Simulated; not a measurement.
# LaBi2ClO4 (P4/mmm): relaxation of cell and ions, by script

A script is to give a relaxation of cell and ions; the system is LaBi2ClO4 (P4/mmm).

Program: an electronic-structure code, driven from Python. Level of theory: DFT r2SCAN+D3(BJ) with three-body term, plane waves, PAW. These are calculated values, not measurements.

### Step 1. Starting point

The structure is tetragonal, space group P4/mmm (No. 123). The conventional cell has a = 3.989 Å, b = 3.989 Å, c = 9.333 Å, α = 90.00°, β = 90.00°, γ = 90.00°. La (site symmetry 4/mmm) has 8 O at 2.50 Å in its first shell of neighbours. Bi (site symmetry 4mm) is surrounded by 4 O at 2.27 Å. Cl (site symmetry 4/mmm) is surrounded by 8 Bi at 3.50 Å. O (site symmetry 2mm) is surrounded by 2 Bi at 2.27 Å and 2 La at 2.50 Å.

The script holds or builds the structure itself.

### Step 2. The code

Input file vcrelax_labi2clo4.py:

```python
from pathlib import Path

import dft
from ase.data import atomic_numbers
import numpy as np
import spglib

def edges_and_angles(cell):
    cell = np.asarray(cell)
    a, b, c = np.linalg.norm(cell, axis=1)
    cosines = cell[1] @ cell[2] / (b * c), cell[0] @ cell[2] / (a * c), cell[0] @ cell[1] / (a * b)
    return (a, b, c, *np.degrees(np.arccos(cosines)))


def main() -> None:
    cell = (
        dft.Lattice.from_parameters(3.988897, 3.988897, 9.333185, alpha=90.0, beta=90.0, gamma=90.0)
        .atom("La", [0.0, 0.0, 0.0])
        .atom("Bi", [0.5, 0.5, 0.278377])
        .atom("Bi", [0.5, 0.5, 0.721623])
        .atom("Cl", [0.0, 0.0, 0.5])
        .atom("O", [0.0, 0.5, 0.161656])
        .atom("O", [0.0, 0.5, 0.838344])
        .atom("O", [0.5, 0.0, 0.161656])
        .atom("O", [0.5, 0.0, 0.838344])
    )

    job = (
        cell.calculation()
        .functional("r2SCAN", dispersion="d3bjatm")
        .basis(630, xc_grid=2)
        .accuracy("low")
        .kpoints(spacing=0.31)
        .occupations("Fixed")
        .scf(tolerance=1e-06, lower_state_search="light", algorithm="direct_min")
        .relax(cell=True, stress_tolerance=0.1)
        .density()
        .potential()
        .electron_localization_function()
        .output_files(volumetric_format="npy")
    )
    steps = []


    def collect(event):
        if event["event"] == "relax_step":
            steps.append(event["data"])


    result = job.session().plan().execute(on_event=collect)
    rep = result.report
    print("step   energy (eV)     max comp. (eV/A)   P (GPa)  SCF")
    for s in steps:
        print(f"{s['step']:4d} {s['lagrangian_ev']:15.5f} {s['allowed_force_max_ev_ang']:12.4f} {s['pressure_gpa']:10.3f} {s['n_scf']:5d}")

    first, last = steps[0], steps[-1]
    symbols = [site.symbol for site in result.lattice.sites]
    print(f"energy gained {first['lagrangian_ev'] - last['lagrangian_ev']:.4f} eV in {len(steps) - 1} steps")
    for label, vectors in (("before", first["cell_ang"]), ("after", result.lattice.cell_ang)):
        print(label, "a b c (A) {:.4f} {:.4f} {:.4f}  angles {:.2f} {:.2f} {:.2f}".format(*edges_and_angles(vectors)), f" V = {abs(np.linalg.det(vectors)):.3f} A^3")
    print("final stress xx yy zz (GPa, compression positive):", np.round(np.diag(rep["stress_gpa"]), 3) + 0.0)

    fractions = [site.position_frac for site in result.lattice.sites]
    numbers = [atomic_numbers[s] for s in symbols]
    for tolerance in (1e-3, 1e-2, 1e-1):
        print(f"space group at {tolerance} A:", spglib.get_spacegroup((result.lattice.cell_ang, fractions, numbers), symprec=tolerance))

    print("atom   start x y z (A)              end x y z (A)")
    for symbol, a, b in zip(symbols, first["positions_ang"], last["positions_ang"]):
        print(f"{symbol:3s}", " ".join(f"{v:8.4f}" for v in a), "  ", " ".join(f"{v:8.4f}" for v in b))

    print("relaxed fractional positions")
    for site in result.lattice.sites:
        print(f"  {site.symbol:2s}", " ".join(f"{v % 1:8.5f}" for v in np.round(site.position_frac, 5)))

    change = np.array(last["positions_ang"]) @ np.linalg.inv(last["cell_ang"]) - np.array(first["positions_ang"]) @ np.linalg.inv(first["cell_ang"])
    moved = np.linalg.norm(change @ np.array(last["cell_ang"]), axis=1)
    print("displacement within the cell, strain taken out (A):", " ".join(f"{s}:{d:.3f}" for s, d in zip(symbols, moved)))

    n_atoms = len(rep["lattice"]["sites"])
    print("F =", round(rep["free_energy_ev"], 4), "eV for", n_atoms, "atoms")
    print("E(sigma -> 0) =", round(rep["energy_sigma0_ev"], 4), "eV, TS =", round(rep["entropy_ts_ev"], 5), "eV")
    print("closed by", rep["closed_by"], "after", rep["n_iterations"], "iterations")

    folder = Path(result.write_results("fields"))
    print("densities in e/A^3, potentials in eV, ELF without unit")
    for name in sorted(p.name for p in folder.glob("*.npy")):
        field = np.load(folder / name)
        print(f"{name:16s} {str(field.shape):16s} min {field.min():10.4f}  mean {field.mean():10.4f}  max {field.max():10.4f}")


if __name__ == "__main__":
    main()
```

### Step 3. The run

The run is started by

```sh
> python vcrelax_labi2clo4.py
```

Without the output at hand: what should come out? Wanted: free energy; moves of the relaxation; energy gained; last largest force component; relaxed conventional cell; space group at the end; highest ELF outside the cores.

The runs gave:

| quantity | value |
| --- | --- |
| free energy | -34452.5459 eV (-4306.5682 eV/atom) |
| moves of the relaxation | 5 |
| energy gained (ahead of the last change of basis) | 11.0 meV/atom |
| last largest force component | 0.0005 eV/Å |
| relaxed conventional cell | a = 3.943 Å, b = 3.943 Å, c = 9.082 Å, α = 90.00°, β = 90.00°, γ = 90.00° |
| space group at the end | P4/mmm |
| highest ELF outside the cores | 0.87, in the shell around Cl |

**Reading.** Measured lattice constant a of LaBi2ClO4: 3.9863 Å (300 K; ceramic; “Ultra-fast Oxygen Conduction in Sill\'en Oxychlorides”, 2024, arxiv:2406.07723). This calculation gives 3.943 Å (-1.1 %). A measured lattice constant c of LaBi2ClO4 is 9.1063 Å (300 K; ceramic; “Ultra-fast Oxygen Conduction in Sill\'en Oxychlorides”, 2024, arxiv:2406.07723); the calculated 9.082 Å misses it by -0.3 %. That is the cell relaxed with r2SCAN+D3(BJ) with three-body term, without thermal expansion or zero-point motion. Over 5 moves the cell shrank by 4.9 % in volume, and the space group stayed P4/mmm. Energies along a relaxation are free energies. Rows at an unchanged volume are solved on a plane-wave basis chosen afresh for that cell, so the energy jumps there and such rows are no steps of the walk. Spin-orbit coupling, which matters for elements this heavy, is left out. Densities and potentials on the grid are those of the valence electrons, and inside the cores they hang on the potentials used. This cell is a computed structure, which may not be the phase found in nature.

**Sources of the measured values.**

From “Ultra-fast Oxygen Conduction in Sill\'en Oxychlorides”, 2024, arxiv:2406.07723, for a ceramic of LaBi2ClO4 at 300 K: lattice constant a 3.9863 ± 0.0003 Å; lattice constant c 9.1063 ± 0.0009 Å.

Time and hardware: 3 timed runs behind this (inputs of 8 atoms) needed 3.5 to 3.8 min of wall time each, on one thread of Intel Xeon 6975P-C (Granite Rapids). Launch command of the longest: `dft run input.yaml --threads 1 --pin off --max-ram 3072MiB --backend cpu --events-out ev --progress --plain --runs-dir out`. The hosts were shared, so the times are rough. The program was a development build.
